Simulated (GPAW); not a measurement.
Here is a GPAW 26.7.0 calculation.

Contents of run.py:

```python
from ase import Atoms
from ase.eos import EquationOfState
from ase.io import Trajectory
from ase.units import GPa
from gpaw import GPAW, PW

atoms = Atoms(['Se', 'Ga', 'Ga', 'Ga'],
              cell=[[4.432465, 0.0, 0.0],
                    [0.0, 4.432465, 0.0],
                    [0.0, 0.0, 4.432465]],
              scaled_positions=[[0.0, 0.0, 0.0],
                                [0.5, 0.5, 0.0],
                                [0.5, 0.0, 0.5],
                                [0.0, 0.5, 0.5]],
              pbc=True)

traj = Trajectory('eos.traj', 'w')
volumes, energies = [], []
for x in [0.94, 0.96, 0.98, 1.0, 1.02, 1.04, 1.06]:
    a = atoms.copy()
    a.set_cell(atoms.cell * x**(1 / 3), scale_atoms=True)
    calc = GPAW(mode=PW(600),
                xc='MGGA_X_R2SCAN+MGGA_C_R2SCAN',
                kpts={'size': (6, 6, 6), 'gamma': True},
                occupations={'name': 'fermi-dirac', 'width': 0.05},
                nbands=18,
                convergence={'density': 1e-05, 'energy': 1e-05},
                maxiter=150,
                txt=f'eos-{x:.2f}.txt')
    a.calc = calc
    energies.append(a.get_potential_energy(force_consistent=True))
    volumes.append(a.get_volume())
    p = -a.get_stress()[:3].mean() / GPa
    calc.write(f'eos-{x:.2f}.gpw')
    traj.write(a)
    print(f'{x:.2f} {volumes[-1]:10.4f} A^3 {energies[-1]:14.6f} eV {p:9.3f} GPa', flush=True)

v0, e0, B = EquationOfState(volumes, energies, eos='birchmurnaghan').fit()
print(f'V0 = {v0:.4f} A^3, E0 = {e0:.6f} eV, B0 = {B / GPa:.2f} GPa')
```

Potentials or basis: GPAW PAW data sets (gpaw-data 1.2.1), pw.

The run is started by

```console
$ OMP_NUM_THREADS=1 python run.py
```

What does it give for the bulk modulus?

46 GPa (rough).

Predict the equilibrium volume.

20.61 Å³/atom (rough: see the caveat).

Energy against volume, from the lowest point:
```
volume (Å³/atom)  energy (meV/atom)
          20.465               0.00
          20.900               0.39
          21.335               3.16
          21.771               8.04
          22.206              14.70
          22.642              22.92
          23.077              32.50
```

Caveat: the PAW data sets were made with another functional, which shifts forces and pressure a little.

Cost: the r2SCAN equation of state behind this (4 atoms in its input) took 4.9 min on one thread of Arm Neoverse V2. The host was shared with other jobs, which can slow a run.
